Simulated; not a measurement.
# Sr2NCl: LAPW beside PAW, part 2 of 2

Does the method matter for Sr2NCl? The same cell, functional and mesh are run with full-potential LAPW, frozen-core PAW and datasets made for this crystal.

DFT PBE; a database cell (COD). «Crystal datasets» are all-electron PAW datasets made for this crystal. The steps go on from the part before.

### Step 3. Frozen-core PAW

Input file input.yaml:

```yaml
crystal:
  lattice:
    - [1.9442986176, 1.1225413302, 6.9659]
    - [-1.9442986176, 1.1225413302, 6.9659]
    - [0.0, -2.2450826605, 6.9659]
  atoms:
    - { symbol: Sr, position: [0.2308, 0.2308, 0.2308] }
    - { symbol: Sr, position: [0.7692, 0.7692, 0.7692] }
    - { symbol: "N", position: [0.5, 0.5, 0.5] }
    - { symbol: Cl, position: [0.0, 0.0, 0.0] }
kpoints:
  mp_grid: { grid: [9, 9, 9] }
  band_path:
    path:
      - [0.0, 0.0, 0.0]
      - [0.5, 0.5, 0.5]
      - [0.8160208667, 0.1839791333, 0.5]
      - [0.5, -0.1839791333, 0.1839791333]
      - [0.5, 0.0, 0.0]
      - [0.0, 0.0, 0.0]
      - [0.3419895667, -0.3419895667, 0.0]
      - [0.6580104333, 0.0, 0.3419895667]
      - [0.5, 0.0, 0.5]
    npoints: 14
scf:
  occupations: { method: fermi_dirac, width: 0.02 }
hamiltonian:
  xc: pbe
  pseudopotentials: { kind: paw }
output:
  forces: true
  stress: true
  eigenvalues: true
  efg: { contact_densities: true }
  populations: true
  bader: true
  dos: { projected: true, de: 0.2, e_range: [-14, 8] }
  write_density: true
  write_potential: true
  elf: true
  volumetric_format: npy
```

On the command line:

```
$ dft run input.yaml --threads 1 --pin off --max-ram 4096MiB --backend cpu --events-out ev --progress --plain --runs-dir out
```

Log:

```text
basis.fft_grid_basis auto: the FFT boxes are laid along the combinations [[1, -1, 0], [0, 1, 0], [0, -1, 1]] of the cell's own vectors, 3.889, 7.319 and 3.889 Å long. The dense box has 27×50×27 points. Along the cell's own vectors, as sized, it would have 50×50×50, 3.43 times as many. Of the 12 symmetry operations that the crystal satisfies within crystal.symmetry.tolerance (time reversal apart; of a slab, those that keep its plane) the dense box along the cell's own vectors carries 12, and the one as laid loses 8 of those. basis.fft_grid_basis: typed keeps the cell's own vectors: state it where this run's energies or levels are differenced outside the engine with another run's, or held beside a run that keeps those vectors. Those combinations have planes normal to reciprocal vector 3, as the cell's own vectors have. Each planar average written beside output.write_density, output.write_potential has a row for each plane of the box: 27. The volumetric files lie along those combinations, not along the cell's own vectors: a cube or XSF file states them, and fields.json those of NumPy files.
Sr: output.efg is read without spin–orbit coupling, which moves field gradients at and beside such atoms by some per cent and up to a factor of two; PAW files take it under magnetization.noncollinear and magnetization.spin_orbit
Engine: dft
Pseudopotentials: kind: paw
Pseudopotential: Sr, paw, valence charge 10, recommended cutoff 420 eV (normal)
Pseudopotential: N, paw, valence charge 5, recommended cutoff 420 eV (normal)
Pseudopotential: Cl, paw, valence charge 7, recommended cutoff 420 eV (normal)
Functional definition: PBE
  parameter kappa = 0.804
  parameter beta = 0.06672455060314922
  exchange = pbe_x(kappa = kappa, mu = beta*pi^2/3)
  correlation = pbe_c(beta = beta)
Crystal: 4 atoms, lattice volume = 91.221 Å³
Basis set: ecut = 420 eV, 1811 PW (Γ), FFT grids on a1−a2, a2, −a2+a3, exchange–correlation on 54×100×54 points (8 copies of the dense FFT grid, shifted against one another)
Bands: 20, of which v1, the nominal top of the filled ones, is band 16 counted from 1 (15 counted from 0)
Symmetry: 12 space group operations
Space group: R-3m (ITA 166), of the structure as read, at distance tolerance 4.5e-5 Å
k-points: 85 of 729
Non-local potential: Sr, projectors of the file, l = 0: 3, l = 1: 2, l = 2: 2
Non-local potential: N, projectors of the file, l = 0: 2, l = 1: 2, l = 2: 1
Non-local potential: Cl, projectors of the file, l = 0: 2, l = 1: 2, l = 2: 2
PAW form: soft (Blöchl's): semilocal exchange-correlation on the pseudo side does not see the compensation charge
PAW one-centre angular grid: Sr, 110 points (default); XC on 64 Gauss nodes
PAW one-centre angular grid: N, 110 points (default); XC on 64 Gauss nodes
PAW one-centre angular grid: Cl, 110 points (default); XC on 64 Gauss nodes
Initial density: superposition of atomic densities (neutral atoms: chi_scale 0, normalization atom), corrected by the library's trained network
Initial wavefunctions: pseudopotential atomic-orbital guess
Functional: x = pbe(κ = 0.804, μ = 0.2195149727645171), c = pbe(β = 0.06672455060314922)
SCF iter   1: F=—  HF=-8557.624989 eV  |F-HF|=—  |Δ(HF+E_count)|=         —  Δρ=7.25e-4  dr2=2.31e-4  ethr=1.77e-3  ⟨swp⟩=10.2  Hψ=11323  notcnv=0
preconditioner: auto → Resta (q_TF=auto, 2.291 Å⁻¹)  ε∞=3.2  [insulator: Δε(μ)=1.897 eV  Ē_g=13.883 eV  σ=0.020 eV  W_gap=1.00  n_scr=22 (ndim 8)  ℏωp=20.6 eV  f_vac=0.002  D(μ)=0.00/eV (n_scr^D=0)  ε∞_Penn≈3.2]
SCF iter   2: F=—  HF=-8557.627082 eV  |F-HF|=—  |Δ(HF+E_count)|=   2.09e-3  Δρ=4.58e-4  dr2=1.59e-4  ethr=7.21e-7  ⟨swp⟩=3.0  Hψ=5275  notcnv=0
SCF iter   3: F=—  HF=-8557.627204 eV  |F-HF|=—  |Δ(HF+E_count)|=   1.22e-4  Δρ=2.43e-4  dr2=3.78e-5  ethr=4.98e-7  ⟨swp⟩=2.0  Hψ=2605  notcnv=0
SCF iter   4: F=—  HF=-8557.627261 eV  |F-HF|=—  |Δ(HF+E_count)|=   5.72e-5  Δρ=9.99e-5  dr2=1.14e-5  ethr=1.18e-7  ⟨swp⟩=2.0  Hψ=2806  notcnv=0
SCF iter   5: F=—  HF=-8557.627263 eV  |F-HF|=—  |Δ(HF+E_count)|=   2.37e-6  Δρ=4.28e-5  dr2=2.32e-6  ethr=3.55e-8  ⟨swp⟩=2.0  Hψ=2295  notcnv=0
SCF iter   6: F=-8557.627264 eV  HF=-8557.627264 eV  |F-HF|=2.58e-9  |Δ(HF+E_count)|=   6.89e-7  Δρ=8.43e-6  dr2=7.38e-8  ethr=3.13e-10  ⟨swp⟩=9.6  Hψ=15519  notcnv=0
SCF 1 converged in 6 iterations: F = -8557.627264 eV  dr2 = 7.38e-8
NSCF: frozen V_eff on 113 k-points
SCF converged after 6 iterations
Free energy (F): -8557.627264 eV
Harris-Foulkes:  -8557.627264 eV  (|F-HF|=2.58e-9)
Internal energy: -8557.627264 eV  (E = F + TS)
E sigma→0 (E₀):  -8557.627264 eV
Fermi energy:    8.652719 eV
--- Per-component energies (eV) ---
  E_band       = -164.377678
  E_kinetic    = 783.701383
  E_local      = -1675.363605  (includes V_loc(G=0)·N_el)
  E_nonlocal   = 477.944452
  E_hartree    = 435.742842
  E_xc         = -516.490194
  E_vxc        = -525.972409  (∫ρ·V_xc dr)
  E_paw        = -6175.069952  (= ΣΔE_a)
  E_vpaw       = -96.176579  (= ΣTr[D̂ρ^β])
  E_aug_tail   = 0.000177  (compensation charges beyond the density's cutoff)
  E_ewald      = -1888.092368
  E_smearing   = -0.000000  (= −TS)
  E_closure    = 0.000000  (closes the sum)
  Σ components = -8557.627264   (vs F -8557.627264, Δ=0.00e0)
--- Forces (eV/Å), atoms counted from 1 ---
  atom   1  Sr     0.00000000     0.00000000    -0.07297932
  atom   2  Sr     0.00000000    -0.00000000     0.07297932
  atom   3  N      0.00000000     0.00000000     0.00000000
  atom   4  Cl    -0.00000000    -0.00000000    -0.00000000
  max |Σ_I F_I| component: 4.63e-18 eV/Å
--- Stress (GPa, compression-positive) ---
        1.126300       0.000000       0.000000
        0.000000       1.126300      -0.000000
        0.000000      -0.000000       1.860938
  P = ⅓ Tr σ = 1.3712 GPa (13.712 kbar)
--- PAW observables at the nuclei: V_zz in 10²¹ V/m², potentials from the cell's mean, atoms counted from 1 ---
  atom   1  Sr V_zz =    +3.038561   η = 0.0000   by run symmetry: allowed
            electrostatic potential = -5509.420372 V   contact ρ = 401070.651537 e/Å³
  atom   2  Sr V_zz =    +3.038561   η = 0.0000   by run symmetry: allowed
            electrostatic potential = -5509.420372 V   contact ρ = 401070.651537 e/Å³
  atom   3  N  V_zz =    +0.917458   η = 0.0000   by run symmetry: allowed
            electrostatic potential = -516.792119 V   contact ρ = 1416.228126 e/Å³
  atom   4  Cl V_zz =    +1.611816   η = 0.0000   by run symmetry: allowed
            electrostatic potential = -1776.484105 V   contact ρ = 24093.582852 e/Å³
--- Band table (eV; the first three rows and the last of 85) ---
  k-point 0: bands = ["-26.2069", "-26.1143", "-9.4076", "-8.0880", "-8.0880", "-8.0763", "-8.0215", "-7.9944", "-7.9944", "-2.7377", "2.6365", "3.7671", "3.7671", "6.7988", "7.5170", "7.5170", "9.7631", "11.2579", "11.9927", "11.9927"]
  k-point 1: bands = ["-26.1998", "-26.1124", "-9.3500", "-8.2901", "-8.1894", "-8.1097", "-8.0372", "-7.9978", "-7.7961", "-2.7177", "2.6847", "3.5820", "3.7325", "6.8604", "7.3022", "7.5329", "10.2434", "11.4008", "11.6960", "12.2586"]
  k-point 2: bands = ["-26.1813", "-26.1082", "-9.1981", "-8.5555", "-8.3573", "-8.1591", "-8.0430", "-8.0114", "-7.6961", "-2.6665", "2.7777", "3.1345", "3.6457", "6.9995", "7.1278", "7.5718", "10.8891", "11.0811", "12.1534", "12.5149"]
  k-point 84: bands = ["-26.1976", "-26.1147", "-9.1661", "-8.7510", "-8.1234", "-8.1111", "-8.0434", "-7.9963", "-7.5574", "-2.7478", "2.7428", "3.5754", "3.7430", "6.5027", "7.3908", "7.4664", "10.8181", "11.5965", "11.8744", "12.3866"]
--- Löwdin populations: 4 sites ---
  site symbol       q [e]
     0     Sr      8.4358
     1     Sr      8.4358
     2      N      6.7375
     3     Cl      7.7044
  spilling = 0.021454 (of n_electrons = 32.000000)
--- Bader charges: 4 sites ---
  site symbol  charge [e]  shift [e]
     0     Sr      1.3899     0.0001
     1     Sr      1.3899     0.0001
     2      N     -1.9278     0.0001
     3     Cl     -0.8520     0.0000
  estimated error of the sums over rays = 4.4e-4 e
```

It took 33 s on 1 thread of Arm Neoverse V1, shared host; peak memory 0.45 GiB.

Read from it: pressure 1.37 GPa; gap 1.85 eV, direct at F; largest force 0.073 eV/Å; Vzz Sr1 3.04 (η = 0.00), N3 0.92 (η = 0.00), Cl4 1.61 (η = 0.00) (10²¹ V/m²).

```tsv
atom	Bader charge (e)	basin volume (Å³)
Sr1	+1.39	19.08
N3	-1.93	22.09
Cl4	-0.85	30.97
```

The fields are shown in the conventional cell of this run's space group, carried over from its grid by interpolation.

Density in a lattice plane of the grid's cell (edges 3.89 and 20.90 Å, at 0.000 of the third edge), which holds Sr and N and Cl.

Ten even steps from ' ' (-0.27 e/Å³) to '@' (3.48 e/Å³):
```
::..      ..
    ......  
    ......  
**--......--
##==..  ..==
    ......  
    ......  
      ..    
............
@@==..  ..==
............
      ..    
    ......  
    ......  
##==..  ..==
**--......--
    ......  
    ......  
::..      ..
  ==..  ..==
```
Columns run along the first of these edges and rows up along the second, over one cell in 6 and 20 even steps from the bottom left corner. Atoms in the plane (fractional): Sr at (0.00, 0.23), Sr at (0.00, 0.77), N at (0.00, 0.50), Cl at (0.00, 0.00).

ELF in the same plane.

Ten even steps from '0' (0.01) to '9' (0.86):
```
970007
001310
013331
981618
591019
003730
017871
000100
851415
095059
851415
000100
017871
003730
591019
981618
013331
001310
970007
197079
```
Columns run along the first of these edges and rows up along the second, over one cell in 6 and 20 even steps from the bottom left corner. Atoms in the plane (fractional): Sr at (0.00, 0.23), Sr at (0.00, 0.77), N at (0.00, 0.50), Cl at (0.00, 0.00).

Both are smooth fields of the valence electrons: close to the nuclei they are not physical.

Maxima of ELF outside the ion cores: 0.87 in the shell around Cl, 0.8 Å from Cl; 0.84 in the shell around N, 0.7 Å from N.

### Step 4. Datasets made for this crystal

Edit input.yaml of step 3 so:

```diff
@@ -23,3 +23,3 @@
       - [0.5, 0.0, 0.5]
-    npoints: 14
+    npoints: 8
 scf:
@@ -28,3 +28,3 @@
   xc: pbe
-  pseudopotentials: { kind: paw }
+  pseudopotentials: { kind: all_electron, datasets: crystal }
 output:
@@ -34,8 +34 @@
   efg: { contact_densities: true }
-  populations: true
-  bader: true
-  dos: { projected: true, de: 0.2, e_range: [-14, 8] }
-  write_density: true
-  write_potential: true
-  elf: true
-  volumetric_format: npy
```

On the command line:

```
$ dft run input.yaml --threads 1 --pin off --max-ram 4096MiB --backend cpu --events-out ev --progress --plain --runs-dir out
```

Log, cut to the lines that bear on the results:

```text
[...]
Sr: output.efg is read without spin–orbit coupling, which moves field gradients at and beside such atoms by some per cent and up to a factor of two; PAW files take it under magnetization.noncollinear and magnetization.spin_orbit
[...]
[... 1 set-up line as earlier in the session ...]
Pseudopotential: Sr, paw, valence charge 10, recommended cutoff 260 eV (normal), Koelling and Harmon's equation, gaussian nucleus
Pseudopotential: N, paw, valence charge 5, recommended cutoff 260 eV (normal), Koelling and Harmon's equation, gaussian nucleus
Pseudopotential: Cl, paw, valence charge 7, recommended cutoff 260 eV (normal), Koelling and Harmon's equation, gaussian nucleus
[... 1 set-up line as earlier in the session ...]
[...]
Crystal: 4 atoms, lattice volume = 91.221 Å³
[...]
  P = ⅓ Tr σ = 1.3733 GPa (13.733 kbar)
--- PAW observables at the nuclei: V_zz in 10²¹ V/m², potentials from the cell's mean, atoms counted from 1 ---
  atom   1  Sr V_zz =    +2.979450   η = 0.0000   by run symmetry: allowed
            electrostatic potential = -5509.368091 V   contact ρ = 401140.694315 e/Å³
  atom   2  Sr V_zz =    +2.979450   η = 0.0000   by run symmetry: allowed
            electrostatic potential = -5509.368091 V   contact ρ = 401140.694315 e/Å³
  atom   3  N  V_zz =    +0.921837   η = 0.0000   by run symmetry: allowed
            electrostatic potential = -516.875305 V   contact ρ = 1416.487104 e/Å³
  atom   4  Cl V_zz =    +1.596881   η = 0.0000   by run symmetry: allowed
            electrostatic potential = -1776.382479 V   contact ρ = 24118.421137 e/Å³
--- Band table (eV; the first three rows and the last of 85) ---
  k-point 0: bands = ["-24.9600", "-24.8674", "-8.1602", "-6.8408", "-6.8408", "-6.8291", "-6.7740", "-6.7470", "-6.7470", "-1.4885", "3.8845", "5.0149", "5.0149", "8.0459", "8.7642", "8.7642", "11.0120", "12.5057"]
[...]
```

Run time: 34 s. Hardware: 1 thread of Arm Neoverse V1, shared host; peak memory 0.7 GiB.

In short: pressure 1.37 GPa; gap 1.85 eV, direct at F; largest force 0.073 eV/Å; Vzz Sr1 2.98 (η = 0.00), N3 0.92 (η = 0.00), Cl4 1.60 (η = 0.00) (10²¹ V/m²).

```tsv
atom	contact density (e/Å³)
Sr1	401140.7
N3	1416.487
Cl4	24118.42
```

### Step 5. Comparison

Highest filled and lowest empty level at the labelled points (eV from each run's valence-band top):

```tsv
point	LAPW top	LAPW bottom	PAW top	PAW bottom	crystal datasets top	crystal datasets bottom
Γ	-0.17	2.08	-0.17	2.08	-0.17	2.08
T	-0.27	3.05	-0.27	3.05	-0.27	3.05
H2	-0.05	3.54	-0.05	3.54	-0.05	3.54
H0	-0.05	3.54	-0.05	3.54	-0.05	3.54
L	-0.06	2.69	-0.06	2.69	-0.06	2.69
Γ	-0.17	2.08	-0.17	2.08	-0.17	2.08
S0	-0.05	3.55	-0.05	3.55	-0.05	3.55
S2	-0.05	3.55	-0.05	3.55	-0.05	3.55
F	0.00	1.85	0.00	1.85	0.00	1.85
```

| method | pressure (GPa) | gap (eV) | largest force (eV/Å) | Vzz Sr1 (10²¹ V/m²) | Vzz N3 (10²¹ V/m²) | Vzz Cl4 (10²¹ V/m²) | SCF cycles, all passes |
| --- | --- | --- | --- | --- | --- | --- | --- |
| LAPW | 1.37 | 1.85 | 0.073 | – | – | – | 10 |
| PAW | 1.37 | 1.85 | 0.073 | 3.04 | 0.92 | 1.61 | 6 |
| crystal datasets | 1.37 | 1.85 | 0.073 | 2.98 | 0.92 | 1.60 | 10 |

### Step 6. Results

The summary covers parts 1 to 2.

```
           quantity                                               value
           pressure      LAPW 1.37, PAW 1.37, crystal datasets 1.37 GPa
         gap (LAPW)                                1.85 eV, direct at F
      largest force  LAPW 0.073, PAW 0.073, crystal datasets 0.073 eV/Å
Bader charges (PAW)                    Sr1 +1.39, N3 -1.93, Cl4 -0.85 e
  highest ELF (PAW)                                0.87, 0.78 Å from Cl
```

In words: At this geometry the cell is under compression of 1.4 GPa, so it would expand if let go. The gap is 1.85 eV, direct at F. It is the Kohn-Sham gap of a semilocal functional, which mostly lies below the gap found in experiment. The top eV of the valence band is mostly N 2p (89 % of the projected weight). The projection holds only the free atom's occupied shells (Sr 5s, N 2p, Cl 3p in this range). The field gradient at Sr1, the largest by crystal datasets, is 3.04 by PAW and 2.98 by crystal datasets (10²¹ V/m²), within 5 %. No spin–orbit coupling: at heavy atoms the gradients can be off by tens of per cent for that reason. PAW lies less than 0.01 GPa from LAPW in pressure and less than 0.01 eV in the gap. The forces differ by at most 1 meV/Å in a component, on a largest force of 0.073 eV/Å. The price, with the outputs that each input asks for: 92 s for LAPW against 33 s for PAW, about 2.8 to one.
